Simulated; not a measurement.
# The platinum atom (triplet): density functionals in def2-SVP

What do functionals of several rungs give for the platinum atom (triplet)?

Program: an electronic-structure code, Gaussian basis. Level of theory: def2-SVP, all electrons in the functionals, frozen cores in the correlation of double hybrids and RPA. These are calculated values, not measurements.

To be run: SPW92, PBE, BLYP, revPBE, r2SCAN, B97M-V, PBE0, B3LYP, r2SCANh, r2SCAN0, BHLYP, CAM-B3LYP, wB97X-V, wB97M-V, HSE06, B2PLYP, PBE-QIDH, RPA-PBE.

## Step 1: The atom

A free atom, in its lowest state of this spin that the program finds. No spin-orbit coupling is included. Elements past krypton take def2 core potentials.

1 atom, charge 0, spin multiplicity 3.

No dispersion term is added; B97M-V, wB97X-V, wB97M-V hold VV10 nonlocal correlation. B3LYP takes the VWN-RPA correlation. HSE06 is the plane-wave form.

## Step 2: SPW92 (unrestricted)

in.yaml

```yaml
crystal:
  periodic: [false, false, false]
  atoms:
    - {symbol: Pt, position_ang: [0.000000, 0.000000, 0.000000]}
basis:
  gaussian: {orbitals: def2-SVP}
magnetization: {spin_polarized: true, initial_magnetization: 2}
hamiltonian: {xc: {name: SPW92}}
```

Started as:

```console
$ dft run in.yaml --threads 1 --pin off --events-out ev --progress --plain --max-ram 2393MiB
```

The program printed:

```text
Functional definition: SPW92
  name "SPW92"
  cite "Dirac, Proc. Camb. Phil. Soc. 26, 376 (1930) doi:10.1017/S0305004100016108"
  cite "Slater, Phys. Rev. 81, 385 (1951) doi:10.1103/PhysRev.81.385"
  cite "Perdew & Wang, Phys. Rev. B 45, 13244 (1992) doi:10.1103/PhysRevB.45.13244"
  exchange = slater_x
  correlation = pw_c
318 factors; their error is unknown
mean field evaluation 1: about -3238.9241 eV, gradient 1.3e1 eV
mean field evaluation 2: about -3233.3330 eV, gradient 3.3e1 eV
mean field evaluation 4: about -3239.6482 eV, gradient 5.1e0 eV
mean field evaluation 8: about -3239.7340 eV, gradient 3.4e0 eV
mean field evaluation 16: about -3239.7944 eV, gradient 1.1e-2 eV
mean field evaluation 32: about -3238.2522 eV, gradient 1.2e1 eV
mean field evaluation 64: about -3239.7944 eV, gradient 1.2e-3 eV
mean field evaluation 96: about -3239.7342 eV, gradient 2.8e0 eV
mean field evaluation 128: about -3239.7944 eV, gradient 1.0e-4 eV
mean field -3239.79438084 eV, -119.0602474842 hartree, gradient 4.4e-7 eV, S^2 2.000156; 10 other end points of the search recorded, 0 dependent functions left out
reference -3239.79440652 eV, -119.0602484280 hartree; 10, 8 occupied and 22, 24 virtual orbitals, 318 factors
Total energy: -3239.79440652 eV, -119.0602484280 hartree
```

Wall time 2.9 s (1 thread of AMD EPYC 7R43, shared host).

From the report: ⟨S²⟩ of the determinant 2.000 (pure triplet: 2.00).

## Step 3: PBE (unrestricted)

in.yaml: that of step 2 with these lines changed.

```diff
@@ -7,2 +7,3 @@
 magnetization: {spin_polarized: true, initial_magnetization: 2}
-hamiltonian: {xc: {name: SPW92}}
+hamiltonian: {xc: {name: PBE}}
+output: {orbitals: {seedname: orbitals}}
```

Launched as before.

The program printed (excerpt; [...] marks lines left out):

```text
Functional definition: PBE
  name "PBE"
  cite "Perdew, Burke & Ernzerhof, Phys. Rev. Lett. 77, 3865 (1996) doi:10.1103/PhysRevLett.77.3865"
  parent pbe
[...]
318 factors; their error is unknown
[...]
mean field -3246.23090184 eV, -119.2967852682 hartree, gradient 5.8e-6 eV, S^2 2.000444; 10 other end points of the search recorded, 0 dependent functions left out
reference -3246.23093451 eV, -119.2967864691 hartree; 10, 8 occupied and 22, 24 virtual orbitals, 318 factors
Total energy: -3246.23093451 eV, -119.2967864691 hartree
```

Wall time 10 s (1 thread of AMD EPYC 7R43, shared host).

From the report: ⟨S²⟩ of the determinant 2.000 (pure triplet: 2.00).

## Step 4: BLYP (unrestricted)

in.yaml: that of step 3 with these lines changed.

```diff
@@ -7,3 +7,2 @@
 magnetization: {spin_polarized: true, initial_magnetization: 2}
-hamiltonian: {xc: {name: PBE}}
-output: {orbitals: {seedname: orbitals}}
+hamiltonian: {xc: {name: BLYP}}
```

Launched as before.

The program printed (excerpt; [...] marks lines left out):

```text
Functional definition: BLYP
  name "BLYP"
  cite "Becke, Phys. Rev. A 38, 3098 (1988) doi:10.1103/PhysRevA.38.3098"
  cite "Lee, Yang & Parr, Phys. Rev. B 37, 785 (1988) doi:10.1103/PhysRevB.37.785"
[...]
318 factors; their error is unknown
[...]
mean field -3244.94896242 eV, -119.2496748636 hartree, gradient 9.4e-7 eV, S^2 2.000225; 9 other end points of the search recorded, 0 dependent functions left out
reference -3244.94916977 eV, -119.2496824834 hartree; 10, 8 occupied and 22, 24 virtual orbitals, 318 factors
Total energy: -3244.94916977 eV, -119.2496824834 hartree
```

It took 7.5 s on 1 thread of AMD EPYC 7R43, shared host.

From the report: ⟨S²⟩ of the determinant 2.000 (pure triplet: 2.00).

## Step 5: revPBE (unrestricted)

in.yaml: that of step 4 with these lines changed.

```diff
@@ -7,2 +7,2 @@
 magnetization: {spin_polarized: true, initial_magnetization: 2}
-hamiltonian: {xc: {name: BLYP}}
+hamiltonian: {xc: {name: revPBE}}
```

Same command.

The program printed (excerpt; [...] marks lines left out):

```text
Functional definition: revPBE
  name "revPBE"
  cite "Zhang & Yang, Phys. Rev. Lett. 80, 890 (1998) doi:10.1103/PhysRevLett.80.890"
  cite "Perdew, Burke & Ernzerhof, Phys. Rev. Lett. 77, 3865 (1996) doi:10.1103/PhysRevLett.77.3865"
[...]
318 factors; their error is unknown
[...]
mean field -3247.56742596 eV, -119.3459016237 hartree, gradient 4.6e-6 eV, S^2 2.000588; 18 other end points of the search recorded, 0 dependent functions left out
reference -3247.56746805 eV, -119.3459031706 hartree; 10, 8 occupied and 22, 24 virtual orbitals, 318 factors
Total energy: -3247.56746805 eV, -119.3459031706 hartree
```

Run time: 18 s. Hardware: 1 thread of AMD EPYC 7R43, shared host.

From the report: ⟨S²⟩ of the determinant 2.001 (pure triplet: 2.00).

## Step 6: r2SCAN (unrestricted)

in.yaml: that of step 5 with these lines changed.

```diff
@@ -7,2 +7,2 @@
 magnetization: {spin_polarized: true, initial_magnetization: 2}
-hamiltonian: {xc: {name: revPBE}}
+hamiltonian: {xc: {name: r2SCAN}}
```

Same command.

The program printed (excerpt; [...] marks lines left out):

```text
Functional definition: r2SCAN
  name "r2SCAN"
  cite "Furness, Kaplan, Ning, Perdew & Sun, J. Phys. Chem. Lett. 11, 8208 (2020) doi:10.1021/acs.jpclett.0c02405"
  cite "Furness, Kaplan, Ning, Perdew & Sun, J. Phys. Chem. Lett. 11, 9248 (2020) doi:10.1021/acs.jpclett.0c03077"
  parent r2scan
[...]
318 factors; their error is unknown
[...]
mean field -3246.36035146 eV, -119.3015424540 hartree, gradient 2.6e-6 eV, S^2 2.001434; 12 other end points of the search recorded, 0 dependent functions left out
reference -3246.36036547 eV, -119.3015429691 hartree; 10, 8 occupied and 22, 24 virtual orbitals, 318 factors
Total energy: -3246.36036547 eV, -119.3015429691 hartree
```

Wall time 27 s (1 thread of AMD EPYC 7R43, shared host).

From the report: ⟨S²⟩ of the determinant 2.001 (pure triplet: 2.00).

## Step 7: B97M-V (unrestricted)

in.yaml: that of step 6 with these lines changed.

```diff
@@ -7,2 +7,2 @@
 magnetization: {spin_polarized: true, initial_magnetization: 2}
-hamiltonian: {xc: {name: r2SCAN}}
+hamiltonian: {xc: {name: B97M-V}}
```

The command is unchanged.

The program printed (excerpt; [...] marks lines left out):

```text
Functional definition: B97M-V
  name "B97M-V"
  cite "Mardirossian & Head-Gordon, J. Chem. Phys. 142, 074111 (2015) doi:10.1063/1.4907719"
  cite "Becke, J. Chem. Phys. 107, 8554 (1997) doi:10.1063/1.475007"
  cite "Vydrov & Van Voorhis, J. Chem. Phys. 133, 244103 (2010) doi:10.1063/1.3521275"
  # Of w^i u^j: cxij and so on, Table III.
[...]
  gx(w, u) = cx00 + cx01*u + cx02*u^2 + (cx10 + cx11*u)*w
  gss(w, u) = css00 + css02*u^2 + css10*w + (css32*w^3 + css42*w^4)*u^2
  gos(w, u) = cos00 + cos01*u + cos03*u^3 + cos10*w + cos32*w^3*u^2
[...]
      + integral(e_c_pw_mod_opposite_spin*gos(b97_w_opposite, b97_u_opposite)) + vv10(b, c)
318 factors; their error is unknown
[...]
mean field -3244.64297648 eV, -119.2384300878 hartree, gradient 2.0e-6 eV, S^2 2.000568; 16 other end points of the search recorded, 0 dependent functions left out
reference -3244.64302164 eV, -119.2384317473 hartree; 10, 8 occupied and 22, 24 virtual orbitals, 318 factors
Total energy: -3244.64302164 eV, -119.2384317473 hartree
```

It took 86 s on 1 thread of AMD EPYC 7R43, shared host.

From the report: ⟨S²⟩ of the determinant 2.001 (pure triplet: 2.00).

## Step 8: PBE0 (unrestricted)

in.yaml: that of step 7 with these lines changed.

```diff
@@ -7,2 +7,3 @@
 magnetization: {spin_polarized: true, initial_magnetization: 2}
-hamiltonian: {xc: {name: B97M-V}}
+hamiltonian: {xc: {name: PBE0}}
+output: {orbitals: {seedname: orbitals}}
```

Launched as before.

The program printed (excerpt; [...] marks lines left out):

```text
Functional definition: PBE0
  name "PBE0"
  cite "Adamo & Barone, J. Chem. Phys. 110, 6158 (1999) doi:10.1063/1.478522"
  cite "Perdew, Burke & Ernzerhof, Phys. Rev. Lett. 77, 3865 (1996) doi:10.1103/PhysRevLett.77.3865"
  parent pbe
[...]
205 factors; integrals over basis functions are off by at most 2.7e-4 eV
[...]
mean field -3244.96450609 eV, -119.2502460830 hartree, gradient 2.0e-6 eV, S^2 2.000584; 14 other end points of the search recorded, 0 dependent functions left out
reference -3244.96453140 eV, -119.2502470129 hartree; 10, 8 occupied and 22, 24 virtual orbitals, 205 factors
Total energy: -3244.96453140 eV, -119.2502470129 hartree
```

It took 9.5 s on 1 thread of AMD EPYC 7R43, shared host.

From the report: ⟨S²⟩ of the determinant 2.001 (pure triplet: 2.00).

## Step 9: B3LYP (unrestricted)

in.yaml: that of step 8 with these lines changed.

```diff
@@ -7,3 +7,2 @@
 magnetization: {spin_polarized: true, initial_magnetization: 2}
-hamiltonian: {xc: {name: PBE0}}
-output: {orbitals: {seedname: orbitals}}
+hamiltonian: {xc: {name: B3LYP}}
```

Same command.

The program printed (excerpt; [...] marks lines left out):

```text
Functional definition: B3LYP
  name "B3LYP"
  cite "Stephens, Devlin, Chabalowski & Frisch, J. Phys. Chem. 98, 11623 (1994) doi:10.1021/j100096a001"
  cite "Becke, Phys. Rev. A 38, 3098 (1988) doi:10.1103/PhysRevA.38.3098"
  cite "Lee, Yang & Parr, Phys. Rev. B 37, 785 (1988) doi:10.1103/PhysRevB.37.785"
  cite "Vosko, Wilk & Nusair, Can. J. Phys. 58, 1200 (1980) doi:10.1139/p80-159"
[...]
205 factors; integrals over basis functions are off by at most 2.7e-4 eV
[...]
mean field -3246.47877842 eV, -119.3058945645 hartree, gradient 1.7e-6 eV, S^2 2.000300; 5 other end points of the search recorded, 0 dependent functions left out
reference -3246.47893485 eV, -119.3059003133 hartree; 10, 8 occupied and 22, 24 virtual orbitals, 205 factors
Total energy: -3246.47893485 eV, -119.3059003133 hartree
```

Run time: 3.2 s. Hardware: 1 thread of AMD EPYC 7R43, shared host.

From the report: ⟨S²⟩ of the determinant 2.000 (pure triplet: 2.00).

## Step 10: r2SCANh (unrestricted)

in.yaml: that of step 9 with these lines changed.

```diff
@@ -7,2 +7,2 @@
 magnetization: {spin_polarized: true, initial_magnetization: 2}
-hamiltonian: {xc: {name: B3LYP}}
+hamiltonian: {xc: {name: r2SCANh}}
```

The command is unchanged.

The program printed (excerpt; [...] marks lines left out):

```text
Functional definition: r2SCANh
  name "r2SCANh"
  cite "Bursch, Neugebauer, Ehlert & Grimme, J. Chem. Phys. 156, 134105 (2022) doi:10.1063/5.0086040"
  cite "Furness, Kaplan, Ning, Perdew & Sun, J. Phys. Chem. Lett. 11, 8208 (2020) doi:10.1021/acs.jpclett.0c02405"
  cite "Furness, Kaplan, Ning, Perdew & Sun, J. Phys. Chem. Lett. 11, 9248 (2020) doi:10.1021/acs.jpclett.0c03077"
  parent r2scan
[...]
205 factors; integrals over basis functions are off by at most 2.7e-4 eV
[...]
mean field -3245.74709831 eV, -119.2790058166 hartree, gradient 2.0e-6 eV, S^2 2.001359; 12 other end points of the search recorded, 0 dependent functions left out
reference -3245.74711093 eV, -119.2790062801 hartree; 10, 8 occupied and 22, 24 virtual orbitals, 205 factors
Total energy: -3245.74711093 eV, -119.2790062801 hartree
```

Run time: 21 s. Hardware: 1 thread of AMD EPYC 7R43, shared host.

From the report: ⟨S²⟩ of the determinant 2.001 (pure triplet: 2.00).

## Step 11: r2SCAN0 (unrestricted)

in.yaml: that of step 10 with these lines changed.

```diff
@@ -7,2 +7,2 @@
 magnetization: {spin_polarized: true, initial_magnetization: 2}
-hamiltonian: {xc: {name: r2SCANh}}
+hamiltonian: {xc: {name: r2SCAN0}}
```

Launched as before.

The program printed (excerpt; [...] marks lines left out):

```text
Functional definition: r2SCAN0
  name "r2SCAN0"
  cite "Bursch, Neugebauer, Ehlert & Grimme, J. Chem. Phys. 156, 134105 (2022) doi:10.1063/5.0086040"
  cite "Furness, Kaplan, Ning, Perdew & Sun, J. Phys. Chem. Lett. 11, 8208 (2020) doi:10.1021/acs.jpclett.0c02405"
  cite "Furness, Kaplan, Ning, Perdew & Sun, J. Phys. Chem. Lett. 11, 9248 (2020) doi:10.1021/acs.jpclett.0c03077"
  parent r2scan
[...]
205 factors; integrals over basis functions are off by at most 2.7e-4 eV
[...]
mean field -3244.83671137 eV, -119.2455497136 hartree, gradient 7.8e-6 eV, S^2 2.001272; 8 other end points of the search recorded, 0 dependent functions left out
reference -3244.83672190 eV, -119.2455501004 hartree; 10, 8 occupied and 22, 24 virtual orbitals, 205 factors
Total energy: -3244.83672190 eV, -119.2455501004 hartree
```

Run time: 12 s. Hardware: 1 thread of AMD EPYC 7R43, shared host.

From the report: ⟨S²⟩ of the determinant 2.001 (pure triplet: 2.00).

(Continued in part 2 of 2.)
